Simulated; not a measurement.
# LuSb: from a guess to a relaxed structure, part 2 of 3

The task: take a trial cell of LuSb to zero force and stress.

DFT PBE, scalar-relativistic, plane waves, PAW. Earlier steps stand in the parts before.

**3. Rough relaxation on the coarse mesh**

The input, input.yaml:

```yaml
crystal:
  lattice:
    - [3.67179187, 0.0, 0.0]
    - [-1.83589593, 3.17986503, 0.0]
    - [0.0, 0.0, 6.1245441]
  atoms:
    - { symbol: Lu, position: [0.66666667, 0.33333333, 0.0] }
    - { symbol: Sb, position: [0.0, 0.0, 0.5] }
basis:
  ecutwfc: 420
kpoints:
  mp_grid: { grid: [6, 6, 4] }
hamiltonian:
  xc: pbe
scf:
  occupations: { method: gaussian, width: 0.1 }
  lower_state_search: "off"
output:
  forces: true
  stress: true
  eigenvalues: true
relax:
  adjacent_minimum: "off"
  f_tol: 0.04
  max_steps: 70
  cell: { stress_tol: 0.4 }
```

Launch:

```console
dft run input.yaml --threads 1 --pin off --max-ram 2560MiB --backend cpu --events-out ev --progress --plain --runs-dir out
```

The program printed:

```text
Warning: RAYON_NUM_THREADS=1 ignored (pool sized by the plan → 1); use --threads N
Engine: dft, aarch64-unknown-linux-gnu
Pseudopotentials: kind: paw
Pseudopotential: Lu, paw, valence charge 25, recommended cutoff 420 eV (normal), Lu.paw
Pseudopotential: Sb, paw, valence charge 15, recommended cutoff 420 eV (normal), Sb.paw
Functional definition: PBE
  parameter kappa = 0.804
  parameter beta = 0.06672455060314922
  exchange = pbe_x(kappa = kappa, mu = beta*pi^2/3)
  correlation = pbe_c(beta = beta)
Crystal: 2 atoms, lattice volume = 71.509 Å³
Basis set: ecut = 420 eV, 1377 PW (Γ), exchange–correlation on 50×50×90 points (8 copies of the dense FFT grid, shifted against one another)
Bands: 24, of which v1, the nominal top of the filled ones, is band 20 counted from 1 (19 counted from 0)
Symmetry: 12 space group operations
Space group: P-6m2 (ITA 187), of the structure as read, at distance tolerance 4.2e-5 Å
k-points: 21 of 144 (time reversal used)
Non-local potential: Lu, projectors of the file, l = 0: 3, l = 1: 2, l = 2: 2, l = 3: 3
Non-local potential: Sb, projectors of the file, l = 0: 2, l = 1: 2, l = 2: 2, l = 3: 2
PAW form: soft (Blöchl's): semilocal exchange-correlation on the pseudo side does not see the compensation charge
PAW one-centre angular grid: Lu, 590 points (default); XC on 64 Gauss nodes
PAW one-centre angular grid: Sb, 590 points (default); XC on 64 Gauss nodes
Initial density: superposition of atomic densities (neutral atoms: chi_scale 0, normalization atom), corrected by the library's trained network
Initial wavefunctions: pseudopotential atomic-orbital guess
Functional: x = pbe(κ = 0.804, μ = 0.2195149727645171), c = pbe(β = 0.06672455060314922)
SCF iter   1: F=—  HF=-21216.892277 eV  |F-HF|=—  |Δ(HF+E_count)|=         —  Δρ=2.74e-3  dr2=2.42e-2  ethr=1.77e-3  ⟨swp⟩=5.9  Hψ=2296  notcnv=0
preconditioner: auto → Kerker (q_TF=auto, 2.477 Å⁻¹)  [metal: Δε(μ)=0.082 eV  Ē_g=6.883 eV  σ=0.100 eV  W_gap=0.44  n_scr=22 (ndim 8)  ℏωp=20.6 eV  f_vac=0.000  D(μ)=2.75/eV (n_scr^D=22)]
SCF iter   2: F=—  HF=-21216.888001 eV  |F-HF|=—  |Δ(HF+E_count)|=   4.28e-3  Δρ=1.84e-3  dr2=9.81e-3  ethr=6.05e-5  ⟨swp⟩=2.2  Hψ=1098  notcnv=0
SCF iter   3: F=—  HF=-21216.885793 eV  |F-HF|=—  |Δ(HF+E_count)|=   2.21e-3  Δρ=1.40e-3  dr2=7.47e-3  ethr=2.45e-5  ⟨swp⟩=2.0  Hψ=645  notcnv=0  defer=2
SCF iter   4: F=—  HF=-21216.884984 eV  |F-HF|=—  |Δ(HF+E_count)|=   8.09e-4  Δρ=7.71e-4  dr2=1.66e-3  ethr=1.87e-5  ⟨swp⟩=2.0  Hψ=696  notcnv=0  defer=2
SCF iter   5: F=—  HF=-21216.884656 eV  |F-HF|=—  |Δ(HF+E_count)|=   3.28e-4  Δρ=4.66e-4  dr2=1.81e-4  ethr=4.15e-6  ⟨swp⟩=2.0  Hψ=724  notcnv=0  defer=2
SCF iter   6: F=—  HF=-21216.884582 eV  |F-HF|=—  |Δ(HF+E_count)|=   7.40e-5  Δρ=7.15e-5  dr2=7.95e-6  ethr=4.53e-7  ⟨swp⟩=2.5  Hψ=967  notcnv=0  defer=1
SCF iter   7: F=—  HF=-21216.884576 eV  |F-HF|=—  |Δ(HF+E_count)|=   5.72e-6  Δρ=6.82e-5  dr2=2.53e-6  ethr=1.99e-8  ⟨swp⟩=3.0  Hψ=1326  notcnv=0
SCF iter   8: F=—  HF=-21216.884574 eV  |F-HF|=—  |Δ(HF+E_count)|=   1.77e-6  Δρ=1.92e-5  dr2=2.20e-7  ethr=6.32e-9  ⟨swp⟩=3.0  Hψ=1076  notcnv=0
SCF iter   9: F=—  HF=-21216.884574 eV  |F-HF|=—  |Δ(HF+E_count)|=   7.38e-8  Δρ=7.56e-6  dr2=2.01e-8  ethr=2.50e-10  ⟨swp⟩=9.0  Hψ=2993  notcnv=0
SCF iter  10: F=-21216.884574 eV  HF=-21216.884574 eV  |F-HF|=3.43e-9  |Δ(HF+E_count)|=   8.59e-8  Δρ=2.63e-6  dr2=4.15e-9  ethr=5.03e-11  ⟨swp⟩=5.8  Hψ=2285  notcnv=0
SCF 1 converged in 10 iterations: F = -21216.884574 eV  dr2 = 4.15e-9
relax step   1: F+E_penalty+E_count = -21216.88457436 eV  Δ(F+E_penalty+E_count) = +0.000e0 eV  max|allowed force component| = 4.626e-18 eV/Å  Δτ_max = 0.0000 Å  P = -9.563 GPa  Ω = 71.509 Å³  (10 SCF iters, dr2 threshold 1.00e-7 eV, accepted)
Crystal: 2 atoms, lattice volume = 63.393 Å³
Basis set: ecut = 420 eV, 1237 PW (Γ), exchange–correlation on 50×50×90 points (8 copies of the dense FFT grid, shifted against one another)
Initial density: handed on by an earlier stage of this run
Initial wavefunctions: those handed on with the density
iter 1 solved again at ethr=9.49e-4 eV; its pass at ethr=3.10e-3 eV (dr2=3.80e-1 eV) is discarded
SCF iter   1: F=—  HF=-21217.425361 eV  |F-HF|=—  |Δ(HF+E_count)|=         —  Δρ=9.82e-3  dr2=3.80e-1  ethr=9.49e-4  ⟨swp⟩=2.0  Hψ=3680  notcnv=0
preconditioner: auto → Resta (q_TF=auto, 2.527 Å⁻¹)  ε∞=3.9  [insulator: Δε(μ)=0.122 eV  Ē_g=16.791 eV  σ=0.100 eV  W_gap=0.61  n_scr=22 (ndim 8)  ℏωp=28.7 eV  f_vac=0.000  D(μ)=2.18/eV (n_scr^D=22)  ε∞_Penn≈3.9]
SCF iter   2: F=—  HF=-21217.349029 eV  |F-HF|=—  |Δ(HF+E_count)|=   7.63e-2  Δρ=2.35e-3  dr2=1.05e-2  ethr=9.49e-4  ⟨swp⟩=3.7  Hψ=854  notcnv=0
preconditioner: auto → Kerker (q_TF=auto, 2.527 Å⁻¹)  [metal: Δε(μ)=0.077 eV  Ē_g=6.908 eV  σ=0.100 eV  W_gap=0.36  n_scr=22 (ndim 8)  ℏωp=21.9 eV  f_vac=0.000  D(μ)=2.55/eV (n_scr^D=22)]
SCF iter   3: F=—  HF=-21217.347197 eV  |F-HF|=—  |Δ(HF+E_count)|=   1.83e-3  Δρ=8.92e-4  dr2=6.28e-4  ethr=2.62e-5  ⟨swp⟩=2.4  Hψ=1018  notcnv=0  defer=1
SCF iter   4: F=—  HF=-21217.346977 eV  |F-HF|=—  |Δ(HF+E_count)|=   2.20e-4  Δρ=9.36e-4  dr2=3.76e-4  ethr=1.57e-6  ⟨swp⟩=2.9  Hψ=1072  notcnv=0  defer=1
SCF iter   5: F=—  HF=-21217.347120 eV  |F-HF|=—  |Δ(HF+E_count)|=   1.43e-4  Δρ=3.16e-4  dr2=6.30e-5  ethr=9.39e-7  ⟨swp⟩=2.3  Hψ=966  notcnv=0  defer=1
SCF iter   6: F=—  HF=-21217.347044 eV  |F-HF|=—  |Δ(HF+E_count)|=   7.60e-5  Δρ=1.28e-4  dr2=1.14e-5  ethr=1.57e-7  ⟨swp⟩=3.1  Hψ=1176  notcnv=0  defer=1
SCF iter   7: F=—  HF=-21217.347043 eV  |F-HF|=—  |Δ(HF+E_count)|=   1.68e-6  Δρ=4.44e-5  dr2=1.05e-6  ethr=2.85e-8  ⟨swp⟩=2.0  Hψ=896  notcnv=0  defer=1
SCF iter   8: F=-21217.347042 eV  HF=-21217.347043 eV  |F-HF|=1.84e-7  |Δ(HF+E_count)|=   2.70e-8  Δρ=1.59e-5  dr2=1.24e-7  ethr=5.00e-10  ⟨swp⟩=10.2  Hψ=3409  notcnv=0
SCF 2 converged in 8 iterations: F = -21217.347042 eV  dr2 = 1.24e-7
relax step   2: F+E_penalty+E_count = -21217.34704249 eV  Δ(F+E_penalty+E_count) = -4.625e-1 eV  max|allowed force component| = 1.156e-17 eV/Å  Δτ_max = 0.0000 Å  P = -7.795 GPa  Ω = 63.393 Å³  energy of the carried Pulay correction = +1.674e-3 eV  (8 SCF iters, dr2 threshold 2.00e-7 eV, accepted)
Crystal: 2 atoms, lattice volume = 57.182 Å³
Basis set: ecut = 420 eV, 1105 PW (Γ), exchange–correlation on 50×50×90 points (8 copies of the dense FFT grid, shifted against one another)
iter 1 solved again at ethr=6.02e-4 eV; its pass at ethr=3.10e-3 eV (dr2=2.41e-1 eV) is discarded
SCF iter   1: F=—  HF=-21217.693195 eV  |F-HF|=—  |Δ(HF+E_count)|=         —  Δρ=8.72e-3  dr2=2.42e-1  ethr=6.02e-4  ⟨swp⟩=1.6  Hψ=3364  notcnv=0
preconditioner: auto → Resta (q_TF=auto, 2.571 Å⁻¹)  ε∞=4.2  [insulator: Δε(μ)=0.245 eV  Ē_g=16.903 eV  σ=0.100 eV  W_gap=0.83  n_scr=22 (ndim 8)  ℏωp=30.3 eV  f_vac=0.000  D(μ)=0.82/eV (n_scr^D=2)  ε∞_Penn≈4.2]
SCF iter   2: F=—  HF=-21217.641790 eV  |F-HF|=—  |Δ(HF+E_count)|=   5.14e-2  Δρ=3.23e-3  dr2=1.82e-2  ethr=6.02e-4  ⟨swp⟩=3.0  Hψ=803  notcnv=0
SCF iter   3: F=—  HF=-21217.642274 eV  |F-HF|=—  |Δ(HF+E_count)|=   4.84e-4  Δρ=2.74e-3  dr2=3.94e-3  ethr=4.56e-5  ⟨swp⟩=2.4  Hψ=1181  notcnv=0  defer=2
SCF iter   4: F=—  HF=-21217.635010 eV  |F-HF|=—  |Δ(HF+E_count)|=   7.26e-3  Δρ=5.61e-4  dr2=1.49e-4  ethr=9.84e-6  ⟨swp⟩=2.7  Hψ=981  notcnv=0  defer=2
SCF iter   5: F=—  HF=-21217.634957 eV  |F-HF|=—  |Δ(HF+E_count)|=   5.28e-5  Δρ=2.13e-4  dr2=1.68e-5  ethr=3.72e-7  ⟨swp⟩=3.0  Hψ=1273  notcnv=0
SCF iter   6: F=—  HF=-21217.634957 eV  |F-HF|=—  |Δ(HF+E_count)|=   1.02e-7  Δρ=3.89e-5  dr2=8.17e-7  ethr=4.20e-8  ⟨swp⟩=2.1  Hψ=907  notcnv=0
SCF iter   7: F=—  HF=-21217.634957 eV  |F-HF|=—  |Δ(HF+E_count)|=   3.69e-7  Δρ=1.05e-5  dr2=6.12e-8  ethr=5.00e-10  ⟨swp⟩=9.9  Hψ=3289  notcnv=0
SCF iter   8: F=-21217.634957 eV  HF=-21217.634957 eV  |F-HF|=2.72e-8  |Δ(HF+E_count)|=   3.68e-7  Δρ=2.68e-6  dr2=2.07e-9  ethr=1.53e-10  ⟨swp⟩=6.4  Hψ=2344  notcnv=0
SCF 3 converged in 8 iterations: F = -21217.634957 eV  dr2 = 2.07e-9
relax step   3: F+E_penalty+E_count = -21217.63495689 eV  Δ(F+E_penalty+E_count) = -2.879e-1 eV  max|allowed force component| = 6.939e-18 eV/Å  Δτ_max = 0.0000 Å  P = -5.115 GPa  Ω = 57.182 Å³  energy of the carried Pulay correction = +3.098e-3 eV  (8 SCF iters, dr2 threshold 2.00e-7 eV, accepted)
[... from here on, the SCF cycles and remarks between the steps are left out ...]
relax step   4: F+E_penalty+E_count = -21217.78553115 eV  Δ(F+E_penalty+E_count) = -1.506e-1 eV  max|allowed force component| = 1.388e-17 eV/Å  Δτ_max = 0.0000 Å  P = -1.463 GPa  Ω = 52.491 Å³  energy of the carried Pulay correction = +4.268e-3 eV  (8 SCF iters, dr2 threshold 2.00e-7 eV, accepted)
relax step   5: F+E_penalty+E_count = -21217.85515833 eV  Δ(F+E_penalty+E_count) = -6.963e-2 eV  max|allowed force component| = 9.252e-18 eV/Å  Δτ_max = 0.0000 Å  P = +1.267 GPa  Ω = 50.450 Å³  energy of the carried Pulay correction = +4.804e-3 eV  (8 SCF iters, dr2 threshold 2.00e-7 eV, accepted)
relax step   6: F+E_penalty+E_count = -21217.93046824 eV  Δ(F+E_penalty+E_count) = -7.531e-2 eV  max|allowed force component| = 1.388e-17 eV/Å  Δτ_max = 0.0000 Å  P = +3.267 GPa  Ω = 50.082 Å³  energy of the carried Pulay correction = +4.899e-3 eV  (9 SCF iters, dr2 threshold 2.00e-7 eV, accepted)
relax step   7: F+E_penalty+E_count = -21218.04717016 eV  Δ(F+E_penalty+E_count) = -1.167e-1 eV  max|allowed force component| = 1.850e-17 eV/Å  Δτ_max = 0.0000 Å  P = +5.250 GPa  Ω = 50.298 Å³  energy of the carried Pulay correction = +4.838e-3 eV  (10 SCF iters, dr2 threshold 2.00e-7 eV, accepted)
relax step   8: F+E_penalty+E_count = -21218.16239080 eV  Δ(F+E_penalty+E_count) = -1.152e-1 eV  max|allowed force component| = 1.388e-17 eV/Å  Δτ_max = 0.0000 Å  P = +2.061 GPa  Ω = 53.707 Å³  energy of the carried Pulay correction = +3.944e-3 eV  (9 SCF iters, dr2 threshold 2.00e-7 eV, accepted)
relax step   9: F+E_penalty+E_count = -21218.25178670 eV  Δ(F+E_penalty+E_count) = -8.940e-2 eV  max|allowed force component| = 1.388e-17 eV/Å  Δτ_max = 0.0000 Å  P = +1.641 GPa  Ω = 55.887 Å³  energy of the carried Pulay correction = +3.396e-3 eV  (9 SCF iters, dr2 threshold 2.00e-7 eV, accepted)
relax step  10: F+E_penalty+E_count = -21218.34691081 eV  Δ(F+E_penalty+E_count) = -9.512e-2 eV  max|allowed force component| = 9.252e-18 eV/Å  Δτ_max = 0.0000 Å  P = +0.155 GPa  Ω = 58.100 Å³  energy of the carried Pulay correction = +2.858e-3 eV  (7 SCF iters, dr2 threshold 2.00e-7 eV, accepted)
relax step  11: F+E_penalty+E_count = -21218.35330701 eV  Δ(F+E_penalty+E_count) = -6.396e-3 eV  max|allowed force component| = 4.626e-18 eV/Å  Δτ_max = 0.0000 Å  P = +0.196 GPa  Ω = 57.912 Å³  energy of the carried Pulay correction = +2.901e-3 eV  (7 SCF iters, dr2 threshold 2.00e-7 eV, accepted)
relax step  12: F+E_penalty+E_count = -21218.36791650 eV  Δ(F+E_penalty+E_count) = -1.461e-2 eV  max|allowed force component| = 1.850e-17 eV/Å  Δτ_max = 0.0000 Å  P = +0.645 GPa  Ω = 57.912 Å³  stress off target by 8.78e-1 GPa  SCF on the basis re-selected at this cell (its energy is not comparable with the rows above)  (7 SCF iters)
relax step  13: F+E_penalty+E_count = -21218.37448383 eV  Δ(F+E_penalty+E_count) = -6.567e-3 eV  max|allowed force component| = 9.252e-18 eV/Å  Δτ_max = 0.0000 Å  P = -0.401 GPa  Ω = 58.929 Å³  energy of the carried Pulay correction = -2.539e-4 eV  (7 SCF iters, dr2 threshold 2.00e-7 eV, accepted)
relax step  14: F+E_penalty+E_count = -21218.43880124 eV  Δ(F+E_penalty+E_count) = -6.432e-2 eV  max|allowed force component| = 4.626e-18 eV/Å  Δτ_max = 0.0000 Å  P = -0.341 GPa  Ω = 59.377 Å³  energy of the carried Pulay correction = -3.768e-4 eV  (8 SCF iters, dr2 threshold 2.00e-7 eV, accepted)
relax step  15: F+E_penalty+E_count = -21218.28073032 eV  Δ(F+E_penalty+E_count) = +1.581e-1 eV  max|allowed force component| = 9.252e-18 eV/Å  Δτ_max = 0.0000 Å  P = +8.806 GPa  Ω = 52.583 Å³  energy of the carried Pulay correction = +1.375e-3 eV  (8 SCF iters, dr2 threshold 2.00e-7 eV, rejected (line search))
relax step  16: F+E_penalty+E_count = -21218.43672964 eV  Δ(F+E_penalty+E_count) = +2.072e-3 eV  max|allowed force component| = 1.850e-17 eV/Å  Δτ_max = 0.0000 Å  P = -0.007 GPa  Ω = 58.824 Å³  energy of the carried Pulay correction = -2.388e-4 eV  (10 SCF iters, rejected (line search))
relax step  17: F+E_penalty+E_count = -21218.43949138 eV  Δ(F+E_penalty+E_count) = -6.901e-4 eV  max|allowed force component| = 1.850e-17 eV/Å  Δτ_max = 0.0000 Å  P = -0.068 GPa  Ω = 59.044 Å³  energy of the carried Pulay correction = -2.948e-4 eV  (8 SCF iters, accepted)
Basis set: ecut = 420 eV, 1169 PW (Γ), exchange–correlation on 60×60×48 points (8 copies of the dense FFT grid, shifted against one another)
iter 1 solved again at ethr=8.62e-7 eV; its pass at ethr=3.10e-3 eV (dr2=3.45e-4 eV) is discarded
SCF iter   1: F=—  HF=-21218.440089 eV  |F-HF|=—  |Δ(HF+E_count)|=         —  Δρ=1.29e-4  dr2=7.96e-7  ethr=8.62e-7  ⟨swp⟩=3.7  Hψ=4105  notcnv=0
eigensolver tolerance schedule: the retry pair's looser diagonalisation over-reported the residual by 432.22 of it (diagonalisation noise at 0.14 of the residual, at the tolerance the schedule requests for it); recorded, not acted on — ethr = c·dr2/N_el stays at c = 1.0e-1
preconditioner: auto → LDOS  [metal: Δε(μ)=0.085 eV  Ē_g=17.142 eV  σ=0.100 eV  W_gap=0.41  n_scr=20 (ndim 8)  ℏωp=29.8 eV  f_vac=0.057  D(μ)=1.44/eV (n_scr^D=8)  β→1.0]
SCF iter   2: F=—  HF=-21218.440129 eV  |F-HF|=—  |Δ(HF+E_count)|=   4.03e-5  Δρ=5.16e-5  dr2=9.42e-7  ethr=1.99e-9  ⟨swp⟩=3.4  Hψ=1387  notcnv=0
SCF iter   3: F=—  HF=-21218.440128 eV  |F-HF|=—  |Δ(HF+E_count)|=   1.49e-6  Δρ=3.23e-5  dr2=4.25e-7  ethr=1.99e-9  ⟨swp⟩=3.0  Hψ=1115  notcnv=0
SCF iter   4: F=—  HF=-21218.440127 eV  |F-HF|=—  |Δ(HF+E_count)|=   3.55e-7  Δρ=3.39e-6  dr2=5.05e-9  ethr=1.06e-9  ⟨swp⟩=3.0  Hψ=1124  notcnv=0
SCF iter   5: F=-21218.440127 eV  HF=-21218.440127 eV  |F-HF|=8.51e-10  |Δ(HF+E_count)|=   6.72e-9  Δρ=7.59e-7  dr2=2.25e-10  ethr=3.20e-12  ⟨swp⟩=8.2  Hψ=3286  notcnv=0
SCF 18 converged in 5 iterations: F = -21218.440127 eV  dr2 = 2.25e-10
relax step  18: F+E_penalty+E_count = -21218.44012715 eV  Δ(F+E_penalty+E_count) = -6.358e-4 eV  max|allowed force component| = 4.626e-18 eV/Å  Δτ_max = 0.0000 Å  P = -0.062 GPa  Ω = 59.044 Å³  stress off target by 1.20e-1 GPa  SCF on the basis re-selected at this cell (its energy is not comparable with the rows above)  (5 SCF iters)
basis re-selected at this cell: Δ(F+E_penalty+E_count) = -6.358e-4 eV, ΔP = +0.005 GPa vs the last step (what re-selecting the basis moved, of the pressure what is left beyond the Pulay correction that the steps carried, after the strain that the cell walked since its last selection, with what the two solves' SCF thresholds leave and, on support functions, any second-order correction that the steps lacked; it is no measure of the basis error at this ecutwfc). The dense FFT grid was sized anew with the basis: this SCF ran on 30×30×24 points, the steps before it on 30×30×25, so part of this shift can come from that change (see relax.cell in the input reference). This SCF's stress stands 1.20e-1 GPa from its target on what of the cell is left free (relax.cell.stress_tol is 4.00e-1 GPa) and its largest allowed force component is 4.63e-18 eV/Å (relax.f_tol is 4.00e-2 eV/Å): within both
SCF converged after 5 iterations
Free energy (F): -21218.440127 eV
Harris-Foulkes:  -21218.440127 eV  (|F-HF|=8.51e-10)
Internal energy: -21218.432914 eV  (E = F + TS)
E sigma→0 (E₀):  -21218.436520 eV
Entropy (-TS):   -0.007214 eV (-3.607 meV/atom)
Fermi energy:    12.201712 eV
--- Per-component energies (eV) ---
  E_band       = -195.988078
  E_kinetic    = 626.549987
  E_local      = -8896.345927  (includes V_loc(G=0)·N_el)
  E_nonlocal   = 939.559391
  E_hartree    = 3816.894309
  E_xc         = -357.231385
  E_vxc        = -355.455535  (∫ρ·V_xc dr)
  E_paw        = -11950.844188  (= ΣΔE_a)
  E_vpaw       = -144.086260  (= ΣTr[D̂ρ^β])
  E_aug_tail   = 0.000034  (compensation charges beyond the density's cutoff)
  E_ewald      = -5397.015135
  E_smearing   = -0.007214  (= −TS)
  E_closure    = -0.000000  (closes the sum)
  Σ components = -21218.440127   (vs F -21218.440127, Δ=0.00e0)
--- Forces (eV/Å), atoms counted from 1 ---
  atom   1  Lu    -0.00000000    -0.00000000     0.00000000
  atom   2  Sb    -0.00000000    -0.00000000     0.00000000
  max |Σ_I F_I| component: 6.48e-17 eV/Å
--- Stress (GPa, compression-positive) ---
       -0.033685       0.000000       0.000000
        0.000000      -0.033685       0.000000
        0.000000       0.000000      -0.119531
  P = ⅓ Tr σ = -0.0623 GPa (-0.623 kbar)
--- Band table (eV; the first three rows and the last of 21) ---
  k-point 0: bands = ["-44.7639", "-16.7017", "-16.6524", "-16.6524", "-16.5920", "-16.5920", "-15.4937", "-15.4937", "-15.1780", "1.1095", "6.4440", "6.4540", "6.4873", "6.4873", "6.4921", "6.4921", "6.5387", "9.7759", "9.7759", "11.3820", "13.8238", "14.3192", "15.6075", "15.6075"]
  k-point 1: bands = ["-44.7577", "-16.6733", "-16.6733", "-16.6684", "-16.5796", "-16.5796", "-15.4782", "-15.4782", "-15.3372", "1.9448", "6.4399", "6.4548", "6.4707", "6.4707", "6.5060", "6.5123", "6.5123", "9.4968", "10.3677", "10.3677", "13.4254", "13.4254", "13.4767", "15.5080"]
  k-point 2: bands = ["-44.7515", "-16.6919", "-16.6919", "-16.6359", "-16.5695", "-16.5695", "-15.4904", "-15.4628", "-15.4628", "3.4372", "6.2635", "6.4539", "6.4539", "6.4556", "6.5059", "6.5382", "6.5382", "6.7196", "10.9527", "10.9527", "13.2931", "13.2931", "14.8401", "14.8401"]
  k-point 20: bands = ["-44.7512", "-16.7063", "-16.6741", "-16.6291", "-16.5854", "-16.5672", "-15.5030", "-15.4658", "-15.4611", "3.6014", "6.4422", "6.4495", "6.4757", "6.4916", "6.5141", "6.5225", "6.5340", "7.8455", "8.7782", "10.3478", "12.9779", "13.1401", "15.0922", "15.7709"]
--- Relaxed structure (16 steps of the walk, 14 accepted, 2 SCFs on fresh bases) ---
  F+E_penalty+E_count = -21218.44012715 eV   max|allowed force component| = 4.626e-18 eV/Å   (the final SCF, on the basis selected at the relaxed cell)
  cell:  # Å, volume = 59.0435 Å³
    - [4.482270913894907, -3.5239475290223234e-9, 0.0]
    - [-2.2411354538956254, 3.8817604798390555, 0.0]
    - [0.0, 0.0, 3.3934818262141166]
  atoms:
    - { symbol: Lu, position: [0.6666666666666667, 0.33333333333333337, 0.0] }
    - { symbol: Sb, position: [-9.251858607474687e-18, -1.8503717008154222e-17, 0.5000000000000001] }
```

It took 86 s on 1 thread of Arm Neoverse V2, shared host; peak memory 0.36 GiB.

Relaxation path:

```
step  energy from step 1 (eV/cell)  largest force component (eV/Å)  pressure (GPa)  volume (Å³)
   1                        0.0000                          0.0000           -9.56        71.51
   2                       -0.4625                          0.0000           -7.79        63.39
   3                       -0.7504                          0.0000           -5.11        57.18
   4                       -0.9010                          0.0000           -1.46        52.49
   5                       -0.9706                          0.0000            1.27        50.45
   6                       -1.0459                          0.0000            3.27        50.08
   7                       -1.1626                          0.0000            5.25        50.30
   8                       -1.2778                          0.0000            2.06        53.71
   9                       -1.3672                          0.0000            1.64        55.89
  10                       -1.4623                          0.0000            0.16        58.10
  11                       -1.4687                          0.0000            0.20        57.91
  12                       -1.4833                          0.0000            0.65        57.91
  13                       -1.4899                          0.0000           -0.40        58.93
  14                       -1.5542                          0.0000           -0.34        59.38
  15                       -1.3962                          0.0000            8.81        52.58
  16                       -1.5522                          0.0000           -0.01        58.82
  17                       -1.5549                          0.0000           -0.07        59.04
  18                       -1.5556                          0.0000           -0.06        59.04
```

Step 1 is the start. Steps 12, 18 each repeat the geometry before them on a plane-wave basis chosen anew, so the energy can jump there without any move. Steps 15, 16 were tried and not accepted.

|  | before | after | change |
| --- | --- | --- | --- |
| a (Å) | 3.672 | 4.482 | +22.1 % |
| b (Å) | 3.672 | 4.482 | +22.1 % |
| c (Å) | 6.125 | 3.393 | -44.6 % |
| volume (Å³/atom) | 35.75 | 29.52 | -17.4 % |
| shortest distance (Å) | 3.672 | 3.094 | -15.7 % |
| space group (0.01 Å) | P-6m2 | P-6m2 | same |

Forces and stress were held to the start's 12 operations: a distortion of lower symmetry was not tested.

(Part 2 of 3 ends here.)
